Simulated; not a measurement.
# AlGaH (quartet): correlated methods under varied settings at distance Al1–Ga2 = 4.966 Å

What do other methods and options give for AlGaH (quartet) at this geometry, and how long do they take?

Computed with an electronic-structure code, Gaussian basis. Level: the settings change from run to run.

16 further runs of the same task are left out: 14 that didn't finish, 2 set aside as unsound or not needed.

### Step 1. The system

The geometry derives from a PBE0/def2-TZVP stationary point (not a proven minimum). One bond is set to the value named and the two fragments are kept rigid. No spin-orbit coupling is included. The filled d shell of Ga may be among the frozen orbitals whatever the setting's name suggests; the logs give the count.

3 atoms, charge 0, spin multiplicity 4.

Atoms are counted from 1 here; the program's logs count them from 0.

Bond lengths: Ga2–H3 1.559 Å.

Coordinates:

```xyz
3
AlGaH
Al    0.0000    0.0000    3.8302
Ga    0.0000    0.0000   -1.1358
H     0.0000    0.0000   -2.6945
```

### Step 2. BCCD(T)/6-31G

Input file in.yaml:

```yaml
crystal:
  periodic: [false, false, false]
  atoms:
    - {symbol: Al, position_ang: [0.000000, 0.000000, 3.830233]}
    - {symbol: Ga, position_ang: [0.000000, 0.000000, -1.135767]}
    - {symbol: H, position_ang: [0.000000, 0.000000, -2.694467]}
basis:
  gaussian: {orbitals: 6-31G}
magnetization: {spin_polarized: true, initial_magnetization: 3}
hamiltonian: {xc: {name: PBE0}}
correlation: {method: bccd_t, electrons: outside_noble_gas}
scf: {lower_state_search: off}
```

Command:

```sh
> dft run in.yaml --threads 1 --pin off --events-out ev --progress --plain --max-ram 2393MiB
```

Standard output (excerpt; [...] marks lines left out):

```text
Functional definition: PBE0
  name "PBE0"
  cite "Adamo & Barone, J. Chem. Phys. 110, 6158 (1999) doi:10.1063/1.478522"
  cite "Perdew, Burke & Ernzerhof, Phys. Rev. Lett. 77, 3865 (1996) doi:10.1103/PhysRevLett.77.3865"
  parent pbe
[...]
422 factors; integrals over basis functions are off by at most 7.2e-4 eV
[...]
mean field -58966.17232068 eV, -2166.9668640778 hartree, gradient 1.2e-6 eV, S^2 3.752892; 0 other end points of the search recorded, 0 dependent functions left out
19 core orbitals not correlated: weight in the atoms' cores, before any rotation towards them, 0.996 or more for the frozen orbitals, at most 0.002 for the correlated occupied ones
reference -58919.73480593 eV, -2165.2603168871 hartree; 5, 2 occupied and 20, 23 virtual orbitals, 422 factors
second order -1.03824272 eV of doubles, -0.11421189 eV of singles
cycle   1  -1.52302497 eV  change   -3.7e-1 eV  update   7.1e-2
[...]
cycle  16  -1.76656258 eV  change   -3.0e-6 eV  update   7.0e-6
perturbative correction -0.01229553 eV, -0.0004518524 hartree
Total energy: -58921.51366404 eV, -2165.3256887171 hartree
Checks for a lower state left out: stability, starts, cluster_reference, orbital_swaps, neighbouring_geometries, increment
```

Run time: 2 s. Hardware: 1 thread of Arm Neoverse V2, shared host.

From the report: ⟨S²⟩ of the determinant 3.753 (pure quartet: 3.75); correlation -1.7789 eV; largest double amplitude 0.11.

### Step 3. HF/6-31G

Input file in.yaml:

```yaml
crystal:
  periodic: [false, false, false]
  atoms:
    - {symbol: Al, position_ang: [0.000000, 0.000000, 3.830233]}
    - {symbol: Ga, position_ang: [0.000000, 0.000000, -1.135767]}
    - {symbol: H, position_ang: [0.000000, 0.000000, -2.694467]}
basis:
  gaussian: {orbitals: 6-31G, fitting: {mean_field: def2-universal-jkfit}}
magnetization: {spin_polarized: false, initial_magnetization: 3}
hamiltonian: {xc: hf}
output: {orbitals: {seedname: orbitals}}
```

The command is unchanged.

Standard output (excerpt; [...] marks lines left out):

```text
Functional definition: HF
  name "HF"
  cite "Fock, Z. Phys. 61, 126 (1930) doi:10.1007/BF01340294"
  parent pbe
[...]
412 factors; integrals over basis functions are off by at most 8.6e-2 eV
[...]
mean field -58919.95431918 eV, -2165.2683838504 hartree, gradient 3.9e-6 eV, S^2 3.750000; 7 other end points of the search recorded, 0 dependent functions left out
reference -58919.95431918 eV, -2165.2683838504 hartree; 24, 21 occupied and 20, 23 virtual orbitals, 412 factors
Total energy: -58919.95431918 eV, -2165.2683838504 hartree
```

Run time: 2.1 s. Hardware: 1 thread of Arm Neoverse V2, shared host.

### Step 4. HF/6-31G

in.yaml, as its differences from that of step 3:

```diff
@@ -7,5 +7,5 @@
 basis:
-  gaussian: {orbitals: 6-31G, fitting: {mean_field: def2-universal-jkfit}}
+  gaussian: {orbitals: 6-31G}
 magnetization: {spin_polarized: false, initial_magnetization: 3}
 hamiltonian: {xc: hf}
-output: {orbitals: {seedname: orbitals}}
+output: {forces: true, orbitals: {seedname: orbitals}}
```

Launched as before.

Standard output (excerpt; [...] marks lines left out):

```text
Functional definition: HF
  name "HF"
  cite "Fock, Z. Phys. 61, 126 (1930) doi:10.1007/BF01340294"
  parent pbe
[...]
422 factors; integrals over basis functions are off by at most 7.2e-4 eV
[...]
mean field -58919.95863493 eV, -2165.2685424513 hartree, gradient 3.5e-8 eV, S^2 3.750000; 7 other end points of the search recorded, 0 dependent functions left out
[...]
reference -58919.95863493 eV, -2165.2685424513 hartree; 24, 21 occupied and 20, 23 virtual orbitals, 422 factors
Total energy: -58919.95863493 eV, -2165.2685424513 hartree
Atom 0 at     0.000000     0.000000     3.830233 Å, force    -0.000000    -0.000000    -0.011442 eV/Å
Atom 1 at     0.000000     0.000000    -1.135767 Å, force     0.000000     0.000000     0.259941 eV/Å
Atom 2 at     0.000000     0.000000    -2.694467 Å, force    -0.000000    -0.000000    -0.248499 eV/Å
Dipole moment:     0.000000    -0.000000     0.150480 e Å
```

It took 2.4 s on 1 thread of Arm Neoverse V2, shared host.

### Step 5. CCSDT(Q) on ROHF/6-31G*

in.yaml, as its differences from that of step 4:

```diff
@@ -7,5 +7,5 @@
 basis:
-  gaussian: {orbitals: 6-31G}
+  gaussian: {orbitals: "6-31G*"}
 magnetization: {spin_polarized: false, initial_magnetization: 3}
-hamiltonian: {xc: hf}
-output: {forces: true, orbitals: {seedname: orbitals}}
+correlation: {method: ccsdt_q, electrons: outside_noble_gas}
+scf: {lower_state_search: off}
```

The command is unchanged.

Standard output (excerpt; [...] marks lines left out):

```text
Functional definition: HF
  name "HF"
  cite "Fock, Z. Phys. 61, 126 (1930) doi:10.1007/BF01340294"
  parent pbe
[...]
846 factors; integrals over basis functions are off by at most 1.7e-7 eV
[...]
mean field -58921.29693507 eV, -2165.3177240742 hartree, gradient 4.6e-6 eV, S^2 3.750000; 0 other end points of the search recorded, 0 dependent functions left out
19 core orbitals not correlated: weight in the atoms' cores, before any rotation towards them, 0.999 or more for the frozen orbitals, at most 0.001 for the correlated occupied ones
reference -58921.29693507 eV, -2165.3177240742 hartree; 5, 2 occupied and 32, 35 virtual orbitals, 846 factors
second order -1.60723921 eV of doubles, -0.06302699 eV of singles
cycle   1  -2.14032193 eV  change   -4.7e-1 eV  update   7.8e-2
[...]
cycle  49  -2.50036305 eV  change   -2.2e-7 eV  update   7.3e-7
perturbative correction -0.00209214 eV, -0.0000768847 hartree
Total energy: -58923.79939026 eV, -2165.4096876062 hartree
Checks for a lower state left out: stability, starts, cluster_reference, orbital_swaps, neighbouring_geometries, increment
```

Wall time 16 s (1 thread of Arm Neoverse V2, shared host).

From the report: correlation -2.5025 eV; T1 0.035; largest double amplitude 0.20.

### Step 6. BCCD(T) on ROHF/6-31G

in.yaml, as its differences from that of step 5:

```diff
@@ -7,5 +7,4 @@
 basis:
-  gaussian: {orbitals: "6-31G*"}
+  gaussian: {orbitals: 6-31G, point_charges: [{charge: 1.00, position_ang: [4.458, -0.982, 0.160]}]}
 magnetization: {spin_polarized: false, initial_magnetization: 3}
-correlation: {method: ccsdt_q, electrons: outside_noble_gas}
-scf: {lower_state_search: off}
+correlation: {method: bccd_t, electrons: valence}
```

Launched as before.

Standard output (excerpt; [...] marks lines left out):

```text
Functional definition: HF
  name "HF"
  cite "Fock, Z. Phys. 61, 126 (1930) doi:10.1007/BF01340294"
  parent pbe
[...]
422 factors; integrals over basis functions are off by at most 7.2e-4 eV
[...]
mean field -58920.24588712 eV, -2165.2790987747 hartree, gradient 1.2e-6 eV, S^2 3.750000; 22 other end points of the search recorded, 0 dependent functions left out
[...]
determinant -58920.24588712 eV, -2165.2790987747 hartree, with singles and doubles -58926.05376956 eV, -2165.4925345174 hartree
determinant -58920.11969908 eV, -2165.2744614497 hartree, with singles and doubles -58925.92579656 eV, -2165.4878315964 hartree
determinant -58920.09568739 eV, -2165.2735790364 hartree, with singles and doubles -58925.90293528 eV, -2165.4869914599 hartree
determinant -58919.97538191 eV, -2165.2691578913 hartree, with singles and doubles -58925.77791986 eV, -2165.4823972279 hartree
[...]
determinant -58919.97538191 eV, -2165.2691578913 hartree, with singles and doubles -58925.77899129 eV, -2165.4824366025 hartree
determinant -58919.81227334 eV, -2165.2631637620 hartree, with singles and doubles -58925.60789254 eV, -2165.4761488392 hartree
determinant -58919.80331186 eV, -2165.2628344337 hartree, with singles and doubles -58925.59164947 eV, -2165.4755519175 hartree
[...]
14 core orbitals not correlated: weight in the atoms' cores, before any rotation towards them, 1.000 or more for the frozen orbitals, at most 0.000 for the correlated occupied ones
reference -58920.24588712 eV, -2165.2790987747 hartree; 10, 7 occupied and 20, 23 virtual orbitals, 422 factors
second order -5.57645778 eV of doubles, -0.02156661 eV of singles
cycle   1  -5.80645482 eV  change    1.7e-3 eV  update   7.2e-3
[...]
cycle  12  -5.80243787 eV  change    5.0e-6 eV  update   1.7e-5
perturbative correction -0.07559666 eV, -0.0027781259 hartree
Total energy: -58926.12392165 eV, -2165.4951125593 hartree
```

It took 23 s on 1 thread of Arm Neoverse V2, shared host.

From the report: correlation -5.8780 eV; largest double amplitude 0.09.

### Step 7. NEVPT2(7,5)/6-31G

Input file in.yaml:

```yaml
crystal:
  periodic: [false, false, false]
  atoms:
    - {symbol: Al, position_ang: [0.000000, 0.000000, 3.830233]}
    - {symbol: Ga, position_ang: [0.000000, 0.000000, -1.135767]}
    - {symbol: H, position_ang: [0.000000, 0.000000, -2.694467]}
basis:
  gaussian: {orbitals: 6-31G}
magnetization: {spin_polarized: false, initial_magnetization: 3}
correlation: {method: sc_nevpt2, electrons: outside_noble_gas, active_space: {window: {electrons: 7, orbitals: 5}, states: [{multiplicity: 4, weights: [1, 1, 0.5]}]}}
accuracy: high
output: {forces: true}
```

Same command.

Standard output (excerpt; [...] marks lines left out):

```text
Functional definition: HF
  name "HF"
  cite "Fock, Z. Phys. 61, 126 (1930) doi:10.1007/BF01340294"
  parent pbe
[...]
719 factors; integrals over basis functions are off by at most 2.7e-8 eV
[...]
mean field -58919.95884640 eV, -2165.2685502226 hartree, gradient 2.4e-8 eV, S^2 3.750000; 17 other end points of the search recorded, 0 dependent functions left out
reference -58919.95884640 eV, -2165.2685502226 hartree; 24, 21 occupied and 20, 23 virtual orbitals, 719 factors
state -58919.84477749 eV, -2165.2643582674 hartree
state -58914.38740428 eV, -2165.0638035014 hartree
state -58913.91008410 eV, -2165.0462623083 hartree
state -58919.84477749 eV, -2165.2643582674 hartree; corrected -58920.75440532 eV, -2165.2977864737 hartree
state -58914.38740428 eV, -2165.0638035014 hartree; corrected -58915.12126526 eV, -2165.0907723949 hartree
state -58913.91008410 eV, -2165.0462623083 hartree; corrected -58921.49037486 eV, -2165.3248328555 hartree
state -58919.86445783 eV, -2165.2650815068 hartree
[...]
state -58914.10416040 eV, -2165.0533944807 hartree; corrected -58915.02369933 eV, -2165.0871869129 hartree
the orbitals are reached from a further start. From the first start the search ends at -58916.47365795 eV, -2165.1404719095 hartree
[...]
WARN: the results are in doubt because second-order terms overshoot by 1.4e-1 eV; their orbitals belong in the active space
WARN: the results are in doubt because another end's mean lies 0.007 eV lower
WARN: the results are in doubt because another end's total lies 0.639 eV lower but overshoots; more orbitals belong in the active space
Total energy: -58918.00952582 eV, -2165.1969140128 hartree
Atom 0 at     0.000000     0.000000     3.830233 Å, force     0.000000     0.000000     0.708125 eV/Å
Atom 1 at     0.000000     0.000000    -1.135767 Å, force    -0.000000    -0.000000     1.142564 eV/Å
Atom 2 at     0.000000     0.000000    -2.694467 Å, force    -0.000000    -0.000000    -1.850689 eV/Å
Dipole moment:     0.000000     0.000000    -6.475166 e Å
In doubt: second-order terms overshoot by 1.4e-1 eV; their orbitals belong in the active space
In doubt: another end's mean lies 0.007 eV lower
In doubt: another end's total lies 0.639 eV lower but overshoots; more orbitals belong in the active space
```

Wall time 17 s (1 thread of Arm Neoverse V2, shared host).

From the report: 4 determinants; active occupations (of the averaged states) 2.00, 1.40, 1.40, 1.20, 1.00. Mind the lines of doubt at the end of the log.

### Step 8. HF/cc-pVDZ

Input file in.yaml:

```yaml
crystal:
  periodic: [false, false, false]
  atoms:
    - {symbol: Al, position_ang: [0.000000, 0.000000, 3.830233]}
    - {symbol: Ga, position_ang: [0.000000, 0.000000, -1.135767]}
    - {symbol: H, position_ang: [0.000000, 0.000000, -2.694467]}
basis:
  gaussian: {orbitals: cc-pVDZ}
magnetization: {spin_polarized: false, initial_magnetization: 3}
hamiltonian: {xc: hf}
output: {orbitals: {seedname: orbitals}}
```

Same command.

Standard output (excerpt; [...] marks lines left out):

```text
Functional definition: HF
  name "HF"
  cite "Fock, Z. Phys. 61, 126 (1930) doi:10.1007/BF01340294"
  parent pbe
[...]
548 factors; integrals over basis functions are off by at most 1.1e-3 eV
[...]
mean field -58928.49778958 eV, -2165.5823505966 hartree, gradient 9.1e-6 eV, S^2 3.750000; 6 other end points of the search recorded, 0 dependent functions left out
reference -58928.49778958 eV, -2165.5823505966 hartree; 24, 21 occupied and 26, 29 virtual orbitals, 548 factors
Total energy: -58928.49778958 eV, -2165.5823505966 hartree
```

Wall time 2.4 s (1 thread of Arm Neoverse V2, shared host).

### Step 9. MRCISD+Q(relaxed)(3,5)/6-31G

in.yaml, as its differences from that of step 8:

```diff
@@ -7,5 +7,4 @@
 basis:
-  gaussian: {orbitals: cc-pVDZ}
+  gaussian: {orbitals: 6-31G}
 magnetization: {spin_polarized: false, initial_magnetization: 3}
-hamiltonian: {xc: hf}
-output: {orbitals: {seedname: orbitals}}
+correlation: {method: fic_mrcisd_q_relaxed, electrons: outside_noble_gas, active_space: {window: {electrons: 3, orbitals: 5}, states: [{multiplicity: 4, weights: [0.5, 1]}], root: 0}}
```

Launched as before.

Standard output (excerpt; [...] marks lines left out):

```text
Functional definition: HF
  name "HF"
  cite "Fock, Z. Phys. 61, 126 (1930) doi:10.1007/BF01340294"
  parent pbe
[...]
716 factors; integrals over basis functions are off by at most 8.7e-8 eV
[...]
mean field -58919.95884637 eV, -2165.2685502216 hartree, gradient 8.3e-6 eV, S^2 3.750000; 17 other end points of the search recorded, 0 dependent functions left out
reference -58919.95884637 eV, -2165.2685502216 hartree; 24, 21 occupied and 20, 23 virtual orbitals, 716 factors
state -58919.97272971 eV, -2165.2690604249 hartree
state -58919.93861940 eV, -2165.2678068942 hartree
contracted CI cycle   1: correlation 0.00000000 eV, 0.0000000000 hartree, residual 6.59e0 eV
contracted CI cycle   2: correlation -1.47161526 eV, -0.0540808634 hartree, residual 1.62e0 eV
contracted CI cycle   3: correlation -1.55149408 eV, -0.0570163560 hartree, residual 4.88e-1 eV
[...]
contracted CI cycle   1: correlation 0.00000000 eV, 0.0000000000 hartree, residual 6.58e0 eV
contracted CI cycle   2: correlation -1.46535381 eV, -0.0538507591 hartree, residual 1.62e0 eV
contracted CI cycle   3: correlation -1.54572579 eV, -0.0568043752 hartree, residual 4.88e-1 eV
contracted CI cycle   4: correlation -1.55273988 eV, -0.0570621380 hartree, residual 1.58e-1 eV
contracted CI cycle   5: correlation -1.55349711 eV, -0.0570899657 hartree, residual 4.71e-2 eV
contracted CI cycle   6: correlation -1.55357427 eV, -0.0570928014 hartree, residual 1.54e-2 eV
contracted CI cycle   7: correlation -1.55358205 eV, -0.0570930872 hartree, residual 5.58e-3 eV
contracted CI cycle   8: correlation -1.55358323 eV, -0.0570931306 hartree, residual 2.22e-3 eV
contracted CI cycle   9: correlation -1.55358336 eV, -0.0570931356 hartree, residual 7.05e-4 eV
state -58919.93861940 eV, -2165.2678068942 hartree; corrected -58921.61776615 eV, -2165.3295143989 hartree
Total energy: -58921.66099579 eV, -2165.3311030590 hartree
```

Run time: 25 s. Hardware: 1 thread of Arm Neoverse V2, shared host.

From the report: 4 determinants; active occupations (of the averaged states) 1.00, 0.53, 0.53, 0.47, 0.47.

### Step 10. MP2 on ROHF/def2-SVPD

Input file in.yaml:

```yaml
crystal:
  periodic: [false, false, false]
  atoms:
    - {symbol: Al, position_ang: [0.000000, 0.000000, 3.830233]}
    - {symbol: Ga, position_ang: [0.000000, 0.000000, -1.135767]}
    - {symbol: H, position_ang: [0.000000, 0.000000, -2.694467]}
basis:
  gaussian: {orbitals: def2-SVPD}
magnetization: {spin_polarized: false, initial_magnetization: 3}
correlation: {method: mp2, electrons: outside_noble_gas}
```

Launched as before.

Standard output (excerpt; [...] marks lines left out):

```text
Functional definition: HF
  name "HF"
  cite "Fock, Z. Phys. 61, 126 (1930) doi:10.1007/BF01340294"
  parent pbe
[...]
656 factors; integrals over basis functions are off by at most 9.7e-4 eV
[...]
mean field -58920.38550685 eV, -2165.2842297052 hartree, gradient 4.5e-6 eV, S^2 3.750000; 18 other end points of the search recorded, 0 dependent functions left out
[...]
19 core orbitals not correlated: weight in the atoms' cores, before any rotation towards them, 0.999 or more for the frozen orbitals, at most 0.001 for the correlated occupied ones
reference -58920.38550685 eV, -2165.2842297052 hartree; 5, 2 occupied and 46, 49 virtual orbitals, 656 factors
second order -1.89338181 eV of doubles, -0.07918984 eV of singles
Total energy: -58922.35807850 eV, -2165.3567203761 hartree
```

Run time: 21 s. Hardware: 1 thread of Arm Neoverse V2, shared host.

### Step 11. All runs side by side

Where basis and cores are those of an earlier FCI/6-31G run (-58921.6227 eV), and the state is the same kind, the miss against it is given. † marks a result that the program doubts.

```
                                                   level         correlated  functions  energy (eV)  from FCI (meV)   time
                        BCCD(T)/6-31G (on PBE0 orbitals)  outside noble gas         44  -58921.5137           109.1    2 s
                                                HF/6-31G                            44  -58919.9543          1668.4  2.1 s
                                                HF/6-31G                            44  -58919.9586          1664.1  2.4 s
                                 CCSDT(Q) on ROHF/6-31G*  outside noble gas         56  -58923.7994                   16 s
           BCCD(T) on ROHF/6-31G (beside a point charge)            valence         44  -58926.1239                   23 s
            NEVPT2(7,5)/6-31G (mean of several states) †  outside noble gas         44  -58918.0095                   17 s
                                              HF/cc-pVDZ                            50  -58928.4978                  2.4 s
MRCISD+Q(relaxed)(3,5)/6-31G (lowest root of an average)  outside noble gas         44  -58921.6610                   25 s
                                   MP2 on ROHF/def2-SVPD  outside noble gas         70  -58922.3581                   21 s
```

### Step 12. Outcome

| quantity | value |
| --- | --- |
| runs | 9 |
| quickest | BCCD(T)/6-31G (on PBE0 orbitals), 2 s |
| slowest | MRCISD+Q(relaxed)(3,5)/6-31G (lowest root of an average), 25 s |

What this shows: Total energies in different bases, with other cores or another treatment of relativity can't be set against each other. MRCISD+Q(relaxed)(3,5)/6-31G (lowest root of an average) took 13 times as long as BCCD(T)/6-31G (on PBE0 orbitals); the jobs differ in more than the method. Hartree-Fock, CASSCF and CASCI lack dynamic correlation by design. Cores frozen from Kohn-Sham orbitals shift the total energy.
